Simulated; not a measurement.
# Te2Pd3: a trial structure relaxed

Where does Te2Pd3 go from the start given, structure listed in a database for this formula (Cmcm, No. 63)?

Method: DFT PBE, scalar-relativistic, plane waves, PAW.

### Step 1. The starting structure

It takes space group Cmcm (No. 63, orthorhombic). Conventional cell: a = 3.897 Å, b = 12.764 Å, c = 7.985 Å, α = 90.00°, β = 90.00°, γ = 90.00°. Te (site symmetry 2/m) has 8 Pd at 2.82 to 2.90 Å as nearest neighbours. Te (site symmetry m2m) has 7 Pd at 2.65 to 2.73 Å as nearest neighbours. Pd (site symmetry m2m) is surrounded by 5 Te at 2.65 to 2.82 Å and 4 Pd at 2.90 to 3.04 Å. Around Pd (site symmetry m) lie 5 Te at 2.72 to 2.90 Å and 5 Pd at 2.90 to 3.15 Å.

Structure file:

```
Te Pd
1.0
     1.94871   -6.38198    0.00000
     1.94871    6.38198    0.00000
     0.00000    0.00000    7.98482
Te Pd
4 6
Direct
  0.00000 0.00000 0.00000
  0.00000 0.00000 0.50000
  0.74105 0.25895 0.75000
  0.25895 0.74105 0.25000
  0.53332 0.46668 0.75000
  0.46668 0.53332 0.25000
  0.66324 0.33676 0.06835
  0.33676 0.66324 0.93165
  0.33676 0.66324 0.56835
  0.66324 0.33676 0.43165
```

### Step 2. Probe: one point at the start

The input, input.yaml:

```yaml
crystal:
  lattice:
    - [1.94870507, -6.381975555, 0.0]
    - [1.94870507, 6.381975555, 0.0]
    - [0.0, 0.0, 7.98481739]
  atoms:
    - { symbol: Te, position: [0.0, 0.0, 0.0] }
    - { symbol: Te, position: [0.0, 0.0, 0.5] }
    - { symbol: Te, position: [0.74104643, 0.25895357, 0.75] }
    - { symbol: Te, position: [0.25895357, 0.74104643, 0.25] }
    - { symbol: Pd, position: [0.53331607, 0.46668393, 0.75] }
    - { symbol: Pd, position: [0.46668393, 0.53331607, 0.25] }
    - { symbol: Pd, position: [0.66324448, 0.33675552, 0.06835368] }
    - { symbol: Pd, position: [0.33675552, 0.66324448, 0.93164632] }
    - { symbol: Pd, position: [0.33675552, 0.66324448, 0.56835368] }
    - { symbol: Pd, position: [0.66324448, 0.33675552, 0.43164632] }
basis:
  ecutwfc: 420
kpoints:
  mp_grid: { grid: [6, 6, 2] }
hamiltonian:
  xc: pbe
scf:
  occupations: { method: gaussian, width: 0.1 }
  lower_state_search: "off"
output:
  forces: true
  stress: true
  eigenvalues: true
```

The run is started by

```bash
> dft run input.yaml --threads 4 --pin off --max-ram 10240MiB --backend cpu --events-out ev --progress --plain --runs-dir out
```

Standard output, cut to the lines that bear on the results:

```text
Warning: RAYON_NUM_THREADS=4 ignored (pool sized by the plan → 4); use --threads N
[...]
Pseudopotentials: kind: paw
Pseudopotential: Te, paw, valence charge 16, recommended cutoff 420 eV (normal), Te.paw
Pseudopotential: Pd, paw, valence charge 18, recommended cutoff 420 eV (normal), Pd.paw
Functional definition: PBE
[...]
Crystal: 10 atoms, lattice volume = 198.608 Å³
Basis set: ecut = 420 eV, 3921 PW (Γ), exchange–correlation on 90×90×108 points (8 copies of the dense FFT grid, shifted against one another)
Bands: 104, of which v1, the nominal top of the filled ones, is band 86 counted from 1 (85 counted from 0)
Symmetry: 8 space group operations
Space group: Cmcm (ITA 63), of the structure as read, at distance tolerance 5.8e-5 Å
k-points: 26 of 72
[...]
SCF iter   1: F=—  HF=-69760.145443 eV  |F-HF|=—  |Δ(HF+E_count)|=         —  Δρ=3.81e-3  dr2=1.82e-2  ethr=1.77e-3  ⟨swp⟩=5.3  Hψ=9825  notcnv=0  defer=146
[...]
SCF iter   8: F=-69760.145000 eV  HF=-69760.145000 eV  |F-HF|=4.28e-9  |Δ(HF+E_count)|=   1.29e-8  Δρ=2.73e-6  dr2=2.39e-8  ethr=5.81e-11  ⟨swp⟩=10.4  Hψ=12593  notcnv=0
[...]
SCF converged after 8 iterations
Free energy (F): -69760.145000 eV
[...]
E sigma→0 (E₀):  -69760.128391 eV
Entropy (-TS):   -0.033218 eV (-3.322 meV/atom)
Fermi energy:    15.661570 eV
[...]
--- Forces (eV/Å), atoms counted from 1 ---
  atom   1  Te    -0.00000000     0.00000000     0.00000000
  atom   2  Te    -0.00000000     0.00000000     0.00000000
  atom   3  Te     0.00000000    -0.02356853     0.00000000
  atom   4  Te     0.00000000     0.02356853     0.00000000
  atom   5  Pd     0.00000000    -0.00334831     0.00000000
  atom   6  Pd     0.00000000     0.00334831     0.00000000
  atom   7  Pd     0.00000000    -0.00059673    -0.08781488
  atom   8  Pd     0.00000000     0.00059673     0.08781488
[...]
--- Stress (GPa, compression-positive) ---
        1.828572       0.000000       0.000000
        0.000000       1.327314       0.000000
        0.000000       0.000000       2.205388
  P = ⅓ Tr σ = 1.7871 GPa (17.871 kbar)
--- Band table (eV; the first three rows and the last of 26) ---
[...]
```

It took 8.2 s on 4 threads of Arm Neoverse V2, shared host; peak memory 0.92 GiB.

From the probe: pressure 1.8 GPa, largest force 0.09 eV/Å, gap on this mesh none (metal). By this gap the next run takes a mesh of 10×10×6.

### Step 3. The relaxation

input.yaml: that of step 2 with these lines changed.

```diff
@@ -19,3 +19,3 @@
 kpoints:
-  mp_grid: { grid: [6, 6, 2] }
+  mp_grid: { grid: [10, 10, 6] }
 hamiltonian:
@@ -24,3 +24,2 @@
   occupations: { method: gaussian, width: 0.1 }
-  lower_state_search: "off"
 output:
@@ -29 +28,10 @@
   eigenvalues: true
+  write_density: true
+  write_potential: true
+  elf: true
+  volumetric_format: npy
+relax:
+  adjacent_minimum: "off"
+  f_tol: 0.01
+  max_steps: 80
+  cell: { stress_tol: 0.05 }
```

The run is started by

```bash
> dft run input.yaml --threads 4 --pin off --max-ram 10240MiB --backend cpu --events-out ev --progress --plain --runs-dir out
```

Standard output:

```text
Warning: RAYON_NUM_THREADS=4 ignored (pool sized by the plan → 4); use --threads N
Engine: dft, aarch64-unknown-linux-gnu
[... 4 set-up lines as earlier in the session ...]
  parameter kappa = 0.804
  parameter beta = 0.06672455060314922
  exchange = pbe_x(kappa = kappa, mu = beta*pi^2/3)
  correlation = pbe_c(beta = beta)
Crystal: 10 atoms, lattice volume = 198.608 Å³
Basis set: ecut = 420 eV, 3921 PW (Γ), exchange–correlation on 90×90×108 points (8 copies of the dense FFT grid, shifted against one another)
Bands: 104, of which v1, the nominal top of the filled ones, is band 86 counted from 1 (85 counted from 0)
[... 2 set-up lines as earlier in the session ...]
k-points: 124 of 600
Non-local potential: Te, projectors of the file, l = 0: 2, l = 1: 2, l = 2: 2, l = 3: 2
Non-local potential: Pd, projectors of the file, l = 0: 2, l = 1: 2, l = 2: 2, l = 3: 1
PAW form: soft (Blöchl's): semilocal exchange-correlation on the pseudo side does not see the compensation charge
PAW one-centre angular grid: Te, 590 points (default); XC on 64 Gauss nodes
PAW one-centre angular grid: Pd, 590 points (default); XC on 64 Gauss nodes
Initial density: superposition of atomic densities (neutral atoms: chi_scale 0, normalization atom), corrected by the library's trained network
Initial wavefunctions: pseudopotential atomic-orbital guess
Functional: x = pbe(κ = 0.804, μ = 0.2195149727645171), c = pbe(β = 0.06672455060314922)
SCF iter   1: F=—  HF=-69760.168855 eV  |F-HF|=—  |Δ(HF+E_count)|=         —  Δρ=3.34e-3  dr2=1.23e-2  ethr=1.77e-3  ⟨swp⟩=5.3  Hψ=46815  notcnv=0  defer=701
preconditioner: auto → LDOS  [metal: Δε(μ)=0.007 eV  Ē_g=8.620 eV  σ=0.100 eV  W_gap=0.04  n_scr=62 (ndim 8)  ℏωp=24.1 eV  f_vac=0.011  D(μ)=5.84/eV (n_scr^D=36)  β→1.0]
SCF iter   2: F=—  HF=-69760.170965 eV  |F-HF|=—  |Δ(HF+E_count)|=   2.11e-3  Δρ=1.10e-3  dr2=2.81e-3  ethr=7.13e-6  ⟨swp⟩=2.3  Hψ=23819  notcnv=0  defer=750
preconditioner: auto → Kerker (q_TF=auto, 2.664 Å⁻¹)  [metal: Δε(μ)=0.008 eV  Ē_g=8.628 eV  σ=0.100 eV  W_gap=0.04  n_scr=62 (ndim 8)  ℏωp=24.1 eV  f_vac=0.010  D(μ)=5.83/eV (n_scr^D=36)  β→0.5]
SCF iter   3: F=—  HF=-69760.170114 eV  |F-HF|=—  |Δ(HF+E_count)|=   8.51e-4  Δρ=3.89e-4  dr2=3.05e-4  ethr=1.64e-6  ⟨swp⟩=2.0  Hψ=16354  notcnv=0  defer=750
SCF iter   4: F=—  HF=-69760.170142 eV  |F-HF|=—  |Δ(HF+E_count)|=   2.83e-5  Δρ=1.01e-4  dr2=2.63e-5  ethr=1.77e-7  ⟨swp⟩=2.0  Hψ=16642  notcnv=0  defer=750
SCF iter   5: F=—  HF=-69760.170060 eV  |F-HF|=—  |Δ(HF+E_count)|=   8.17e-5  Δρ=2.79e-5  dr2=2.53e-6  ethr=1.53e-8  ⟨swp⟩=2.0  Hψ=16644  notcnv=0  defer=750
SCF iter   6: F=—  HF=-69760.170060 eV  |F-HF|=—  |Δ(HF+E_count)|=   1.60e-7  Δρ=1.08e-5  dr2=3.46e-7  ethr=1.47e-9  ⟨swp⟩=2.0  Hψ=16453  notcnv=0  defer=750
SCF iter   7: F=-69760.170060 eV  HF=-69760.170060 eV  |F-HF|=2.63e-8  |Δ(HF+E_count)|=   2.78e-8  Δρ=4.73e-6  dr2=6.69e-8  ethr=5.81e-11  ⟨swp⟩=15.0  Hψ=97378  notcnv=0
SCF 1 converged in 7 iterations: F = -69760.170060 eV  dr2 = 6.69e-8
relax step   1: F+E_penalty+E_count = -69760.17006029 eV  Δ(F+E_penalty+E_count) = +0.000e0 eV  max|allowed force component| = 9.564e-2 eV/Å  Δτ_max = 0.0000 Å  P = +1.856 GPa  Ω = 198.608 Å³  (7 SCF iters, dr2 threshold 1.00e-7 eV, accepted)
[... 13 lines left out ...]
relax step   2: F+E_penalty+E_count = -69760.14300337 eV  Δ(F+E_penalty+E_count) = +2.706e-2 eV  max|allowed force component| = 5.351e-2 eV/Å  Δτ_max = 0.0241 Å  P = -2.624 GPa  Ω = 207.131 Å³  energy of the carried Pulay correction = -2.730e-3 eV  (6 SCF iters, dr2 threshold 1.00e-6 eV, rejected (line search))
[... 14 lines left out ...]
relax step   3: F+E_penalty+E_count = -69760.19067009 eV  Δ(F+E_penalty+E_count) = -2.061e-2 eV  max|allowed force component| = 1.742e-2 eV/Å  Δτ_max = 0.0189 Å  P = -0.109 GPa  Ω = 202.041 Å³  energy of the carried Pulay correction = -1.114e-3 eV  (9 SCF iters, accepted)
[... 9 lines left out ...]
relax step   4: F+E_penalty+E_count = -69760.19101297 eV  Δ(F+E_penalty+E_count) = -3.429e-4 eV  max|allowed force component| = 2.528e-3 eV/Å  Δτ_max = 0.0036 Å  P = -0.003 GPa  Ω = 201.856 Å³  energy of the carried Pulay correction = -1.054e-3 eV  (5 SCF iters, dr2 threshold 7.78e-8 eV, accepted)
[... 10 lines left out ...]
relax step   5: F+E_penalty+E_count = -69760.19200704 eV  Δ(F+E_penalty+E_count) = -9.941e-4 eV  max|allowed force component| = 2.577e-3 eV/Å  Δτ_max = 0.0000 Å  P = -0.009 GPa  Ω = 201.856 Å³  stress off target by 2.76e-2 GPa  SCF on the basis re-selected at this cell (its energy is not comparable with the rows above)  (6 SCF iters)
basis re-selected at this cell: Δ(F+E_penalty+E_count) = -9.941e-4 eV, ΔP = -0.007 GPa vs the last step (what re-selecting the basis moved, of the pressure what is left beyond the Pulay correction that the steps carried, after the strain that the cell walked since its last selection, with what the two solves' SCF thresholds leave and, on support functions, any second-order correction that the steps lacked; it is no measure of the basis error at this ecutwfc). This SCF's stress stands 2.76e-2 GPa from its target on what of the cell is left free (relax.cell.stress_tol is 5.00e-2 GPa) and its largest allowed force component is 2.58e-3 eV/Å (relax.f_tol is 1.00e-2 eV/Å): within both
SCF converged after 6 iterations
Free energy (F): -69760.192007 eV
Harris-Foulkes:  -69760.192007 eV  (|F-HF|=2.91e-11)
Internal energy: -69760.161797 eV  (E = F + TS)
E sigma→0 (E₀):  -69760.176902 eV
Entropy (-TS):   -0.030210 eV (-3.021 meV/atom)
Fermi energy:    15.336789 eV
--- Per-component energies (eV) ---
  E_band       = -2010.957670
  E_kinetic    = 3813.176252
  E_local      = -16990.259168  (includes V_loc(G=0)·N_el)
  E_nonlocal   = 69.109537
  E_hartree    = 8146.568339
  E_xc         = -1509.654292
  E_vxc        = -1687.268172  (∫ρ·V_xc dr)
  E_paw        = -41159.406114  (= ΣΔE_a)
  E_vpaw       = -3508.853819  (= ΣTr[D̂ρ^β])
  E_aug_tail   = 0.000455  (compensation charges beyond the density's cutoff)
  E_ewald      = -22129.696806
  E_smearing   = -0.030210  (= −TS)
  E_closure    = -0.000000  (closes the sum)
  Σ components = -69760.192007   (vs F -69760.192007, Δ=0.00e0)
--- Forces (eV/Å), atoms counted from 1 ---
  atom   1  Te     0.00000000     0.00000000     0.00000000
  atom   2  Te     0.00000000     0.00000000     0.00000000
  atom   3  Te     0.00000000    -0.00257678     0.00000000
  atom   4  Te    -0.00000000     0.00257678    -0.00000000
  atom   5  Pd     0.00000000     0.00182291     0.00000000
  atom   6  Pd    -0.00000000    -0.00182291    -0.00000000
  atom   7  Pd     0.00000000     0.00093587     0.00137315
  atom   8  Pd    -0.00000000    -0.00093587    -0.00137315
  atom   9  Pd    -0.00000000    -0.00093587     0.00137315
  atom  10  Pd     0.00000000     0.00093587    -0.00137315
  max |Σ_I F_I| component: 8.67e-19 eV/Å
--- Stress (GPa, compression-positive) ---
        0.001695       0.000000      -0.000000
        0.000000      -0.002467      -0.000000
       -0.000000      -0.000000      -0.027596
  P = ⅓ Tr σ = -0.0095 GPa (-0.095 kbar)
--- Band table (eV; the first three rows and the last of 124) ---
  k-point 0: bands = ["-69.0156", "-69.0128", "-69.0115", "-69.0090", "-68.9592", "-68.9588", "-34.8558", "-34.8511", "-34.8063", "-34.8033", "-34.7977", "-34.7926", "-34.7826", "-34.7769", "-34.7721", "-34.7665", "-34.7477", "-34.7278", "-34.7065", "-34.6941", "-34.6857", "-34.6824", "-34.6682", "-34.6676", "-22.4266", "-22.4263", "-22.4229", "-22.4225", "-22.4148", "-22.4138", "-22.4122", "-22.4121", "-22.4119", "-22.4114", "-22.1058", "-22.1051", "-22.1006", "-22.1001", "-22.0771", "-22.0763", "-22.0620", "-22.0599", "-22.0569", "-22.0541", "2.1977", "3.0619", "3.5077", "3.5801", "9.0839", "9.6458", "9.6818", "10.0649", "10.5536", "10.5696", "10.6326", "10.8121", "11.1497", "11.3826", "11.5609", "11.6103", "11.7107", "11.8110", "11.9361", "12.0380", "12.0725", "12.1317", "12.1918", "12.3244", "12.4130", "12.5602", "12.6599", "12.7382", "12.8674", "12.9329", "13.1556", "13.1667", "13.3001", "13.3451", "13.5369", "13.7124", "14.0528", "14.1608", "14.6716", "14.9841", "15.1173", "15.4808", "16.3892", "16.9081", "16.9184", "16.9486", "17.1563", "17.3771", "19.5998", "19.9578", "20.8370", "21.0241", "21.4480", "21.5620", "21.8311", "22.1341", "22.6124", "22.7882", "22.9506", "23.3690"]
[... 3 lines left out ...]
--- Relaxed structure (4 steps of the walk, 3 accepted, 1 SCFs on fresh bases) ---
  F+E_penalty+E_count = -69760.19200704 eV   max|allowed force component| = 2.577e-3 eV/Å   (the final SCF, on the basis selected at the relaxed cell)
  cell:  # Å, volume = 201.8564 Å³
    - [1.9660301767055655, -6.409449718703588, 0.0]
    - [1.9660301767055655, 6.409449718703588, 0.0]
    - [0.0, 0.0, 8.009428004291099]
  atoms:
    - { symbol: Te, position: [6.79540160028397e-21, -6.79540160028397e-21, 2.1725274245461575e-20] }
    - { symbol: Te, position: [6.79540160028397e-21, -6.79540160028397e-21, 0.5] }
    - { symbol: Te, position: [0.7425186908492589, 0.25748130915074097, 0.75] }
    - { symbol: Te, position: [0.25748130915074097, 0.7425186908492589, 0.25] }
    - { symbol: Pd, position: [0.5339494028709334, 0.46605059712906655, 0.75] }
    - { symbol: Pd, position: [0.46605059712906655, 0.5339494028709334, 0.25] }
    - { symbol: Pd, position: [0.6627798524808166, 0.3372201475191833, 0.06671282711584757] }
    - { symbol: Pd, position: [0.3372201475191833, 0.6627798524808166, 0.9332871728841524] }
    - { symbol: Pd, position: [0.3372201475191833, 0.6627798524808166, 0.5667128271158475] }
    - { symbol: Pd, position: [0.6627798524808166, 0.3372201475191833, 0.43328717288415236] }
```

Run time: 4 min. Hardware: 4 threads of Arm Neoverse V2, shared host; peak memory 1.9 GiB.

Step by step:

| step | energy from step 1 (eV/cell) | largest force component (eV/Å) | pressure (GPa) | volume (Å³) |
| --- | --- | --- | --- | --- |
| 1 | 0.0000 | 0.0956 | 1.86 | 198.61 |
| 2 | 0.0271 | 0.0535 | -2.62 | 207.13 |
| 3 | -0.0206 | 0.0174 | -0.11 | 202.04 |
| 4 | -0.0210 | 0.0025 | 0.00 | 201.86 |
| 5 | -0.0219 | 0.0026 | -0.01 | 201.86 |

Step 1 is the start. Step 5 repeats the geometry before it on a plane-wave basis chosen anew for that cell, so its energy need not be comparable with the rows above. Step 2 was tried and not accepted.

Lengths and angles in the start's conventional setting:

|  | before | after | change |
| --- | --- | --- | --- |
| a (Å) | 3.897 | 3.932 | +0.9 % |
| b (Å) | 12.764 | 12.819 | +0.4 % |
| c (Å) | 7.985 | 8.009 | +0.3 % |
| volume (Å³/atom) | 19.86 | 20.19 | +1.6 % |
| shortest distance (Å) | 2.651 | 2.674 | +0.8 % |
| space group (0.01 Å) | Cmcm | Cmcm | same |

Forces and stress were held to the start's 8 operations: a distortion of lower symmetry was not tested.

The maps below are laid out on this run's own conventional cell (a, b, c = 3.932, 12.819, 8.009 Å).

Density in a lattice plane of the grid's cell (edges 12.82 and 8.01 Å, at 0.000 of the third edge), which holds Te and Pd.

Values in e/Å³, 8 rows by 12 columns:
```
 0.57  0.17  0.15  0.57  0.30  0.33  0.45  0.45  9.04  0.30  0.04  0.16
 0.09  0.04  0.34 16.41  0.65  5.01  9.57  0.18  0.23  0.12  0.03  0.05
 0.55  0.17  0.15  0.56  0.30  0.34  0.45  0.45  9.01  0.30  0.04  0.16
17.54  0.47  0.07  0.27  7.31  0.38  0.10  0.38  7.31  0.27  0.07  0.47
 0.55  0.16  0.04  0.30  9.01  0.45  0.45  0.34  0.30  0.56  0.15  0.17
 0.09  0.05  0.03  0.12  0.23  0.18  9.57  5.01  0.65 16.41  0.34  0.04
 0.57  0.16  0.04  0.30  9.04  0.45  0.45  0.33  0.30  0.57  0.15  0.17
17.56  0.47  0.07  0.27  7.32  0.38  0.10  0.38  7.32  0.27  0.07  0.47
```
Columns run along the first of these edges and rows up along the second, over one cell in 12 and 8 even steps from the bottom left corner. Atoms in the plane (fractional): Te at (0.00, 0.00), Te at (0.00, 0.50), Te at (0.26, 0.75), Te at (0.74, 0.25), Pd at (0.47, 0.75), Pd at (0.53, 0.25), Pd at (0.34, 0.07), Pd at (0.66, 0.93), Pd at (0.66, 0.57), Pd at (0.34, 0.43).

ELF in the same plane.

Values, 8 rows by 12 columns:
```
0.50 0.40 0.28 0.48 0.40 0.20 0.24 0.24 0.53 0.22 0.03 0.43
0.12 0.03 0.49 0.01 0.50 0.48 0.48 0.21 0.18 0.17 0.03 0.07
0.51 0.40 0.28 0.48 0.40 0.20 0.24 0.24 0.53 0.22 0.03 0.43
0.34 0.52 0.08 0.18 0.54 0.21 0.10 0.21 0.54 0.18 0.08 0.52
0.51 0.43 0.03 0.22 0.53 0.24 0.24 0.20 0.40 0.48 0.28 0.40
0.12 0.07 0.03 0.17 0.18 0.21 0.48 0.48 0.50 0.01 0.49 0.03
0.50 0.43 0.03 0.22 0.53 0.24 0.24 0.20 0.40 0.48 0.28 0.40
0.45 0.52 0.08 0.18 0.54 0.21 0.10 0.21 0.54 0.18 0.08 0.52
```
Columns run along the first of these edges and rows up along the second, over one cell in 12 and 8 even steps from the bottom left corner. Atoms in the plane (fractional): Te at (0.00, 0.00), Te at (0.00, 0.50), Te at (0.26, 0.75), Te at (0.74, 0.25), Pd at (0.47, 0.75), Pd at (0.53, 0.25), Pd at (0.34, 0.07), Pd at (0.66, 0.93), Pd at (0.66, 0.57), Pd at (0.34, 0.43).

Both are smooth fields of the valence electrons: close to the nuclei they are not physical.

The highest ELF values outside the cores: 0.57 beside Te, off the lines to its neighbours, 1.2 Å from Te; 0.52 on the Te–Pd line, 1.2 Å from Te.

### Step 4. Changing settings: mp_grid.grid [7, 7, 4], preconditioner none

The input, input.yaml:

```yaml
crystal:
  lattice:
    - [1.9660301767, -6.4094497187, 0.0]
    - [1.9660301767, 6.4094497187, 0.0]
    - [0.0, 0.0, 8.0094280043]
  atoms:
    - { symbol: Te, position: [0.0, 0.0, 0.0] }
    - { symbol: Te, position: [0.0, 0.0, 0.5] }
    - { symbol: Te, position: [0.7425186908, 0.2574813092, 0.75] }
    - { symbol: Te, position: [0.2574813092, 0.7425186908, 0.25] }
    - { symbol: Pd, position: [0.5339494029, 0.4660505971, 0.75] }
    - { symbol: Pd, position: [0.4660505971, 0.5339494029, 0.25] }
    - { symbol: Pd, position: [0.6627798525, 0.3372201475, 0.0667128271] }
    - { symbol: Pd, position: [0.3372201475, 0.6627798525, 0.9332871729] }
    - { symbol: Pd, position: [0.3372201475, 0.6627798525, 0.5667128271] }
    - { symbol: Pd, position: [0.6627798525, 0.3372201475, 0.4332871729] }
basis:
  ecutwfc: 420
kpoints:
  mp_grid: { grid: [7, 7, 4] }
hamiltonian:
  xc: pbe
scf:
  occupations: { method: gaussian, width: 0.1 }
  mixing: { preconditioner: none }
output:
  forces: true
  eigenvalues: true
  stress: true
```

The run is started by

```bash
> dft run input.yaml --threads 4 --pin off --max-ram 10240MiB --backend cpu --events-out ev --progress --plain --runs-dir out
```

Standard output, cut to the lines that bear on the results:

```text
Warning: RAYON_NUM_THREADS=4 ignored (pool sized by the plan → 4); use --threads N
[...]
[... 4 set-up lines as earlier in the session ...]
[...]
Crystal: 10 atoms, lattice volume = 201.856 Å³
Basis set: ecut = 420 eV, 3965 PW (Γ), exchange–correlation on 90×90×108 points (8 copies of the dense FFT grid, shifted against one another)
Bands: 104, of which v1, the nominal top of the filled ones, is band 86 counted from 1 (85 counted from 0)
[... 1 set-up line as earlier in the session ...]
Space group: Cmcm (ITA 63), of the structure as read, at distance tolerance 5.9e-5 Å
k-points: 48 of 196
[...]
SCF iter   1: F=—  HF=-69760.186098 eV  |F-HF|=—  |Δ(HF+E_count)|=         —  Δρ=3.42e-3  dr2=1.33e-2  ethr=1.77e-3  ⟨swp⟩=5.2  Hψ=18086  notcnv=0  defer=291
[...]
SCF converged after 9 iterations
Free energy (F): -69760.187371 eV
[...]
E sigma→0 (E₀):  -69760.170128 eV
Entropy (-TS):   -0.034486 eV (-3.449 meV/atom)
Fermi energy:    15.336385 eV
[...]
--- Forces (eV/Å), atoms counted from 1 ---
  atom   1  Te    -0.00000000    -0.00000000     0.00000000
  atom   2  Te     0.00000000     0.00000000    -0.00000000
  atom   3  Te     0.00000000    -0.00424355     0.00000000
  atom   4  Te     0.00000000     0.00424355     0.00000000
  atom   5  Pd     0.00000000    -0.00640011     0.00000000
  atom   6  Pd     0.00000000     0.00640011     0.00000000
  atom   7  Pd    -0.00000000     0.00386398     0.00876415
  atom   8  Pd    -0.00000000    -0.00386398    -0.00876415
[...]
--- Stress (GPa, compression-positive) ---
        0.018530       0.000000       0.000000
        0.000000      -0.114891       0.000000
        0.000000       0.000000       0.043733
  P = ⅓ Tr σ = -0.0175 GPa (-0.175 kbar)
--- Band table (eV; the first three rows and the last of 48) ---
[...]
```

It took 15 s on 4 threads of Arm Neoverse V2, shared host; peak memory 1.1 GiB.

```csv
run,ending,energy change,pressure (GPa),gap (eV),force (eV/Å),cycles,time
step 3,converged,0,0.0,0.00,0.00,-,4 min
variant,converged,+0.5 meV/atom,0.0,0.00,0.01,9,15 s
```

Changing the k-point mesh and mixing hardly moves the energy: +0.5 meV/atom.

### Step 5. Results

Formation energies count from the elements, computed with the same settings in runs not shown here.

```
                          quantity                                                                       value
               cell (conventional)  a = 3.932 Å, b = 12.819 Å, c = 8.009 Å, α = 90.00°, β = 90.00°, γ = 90.00°
                       space group                                                               Cmcm (No. 63)
                            volume                                                               20.19 Å³/atom
                   gap on the mesh                                                                none (metal)
formation energy from the elements                                                              -0.324 eV/atom
```

**Reading.** The space group stayed Cmcm, and from the first guess the volume went from 19.86 to 20.19 Å³/atom. With -0.32 eV/atom it lies under the elements, which doesn't yet make it stable against other compounds of them. Spin-orbit coupling is left out for Te.
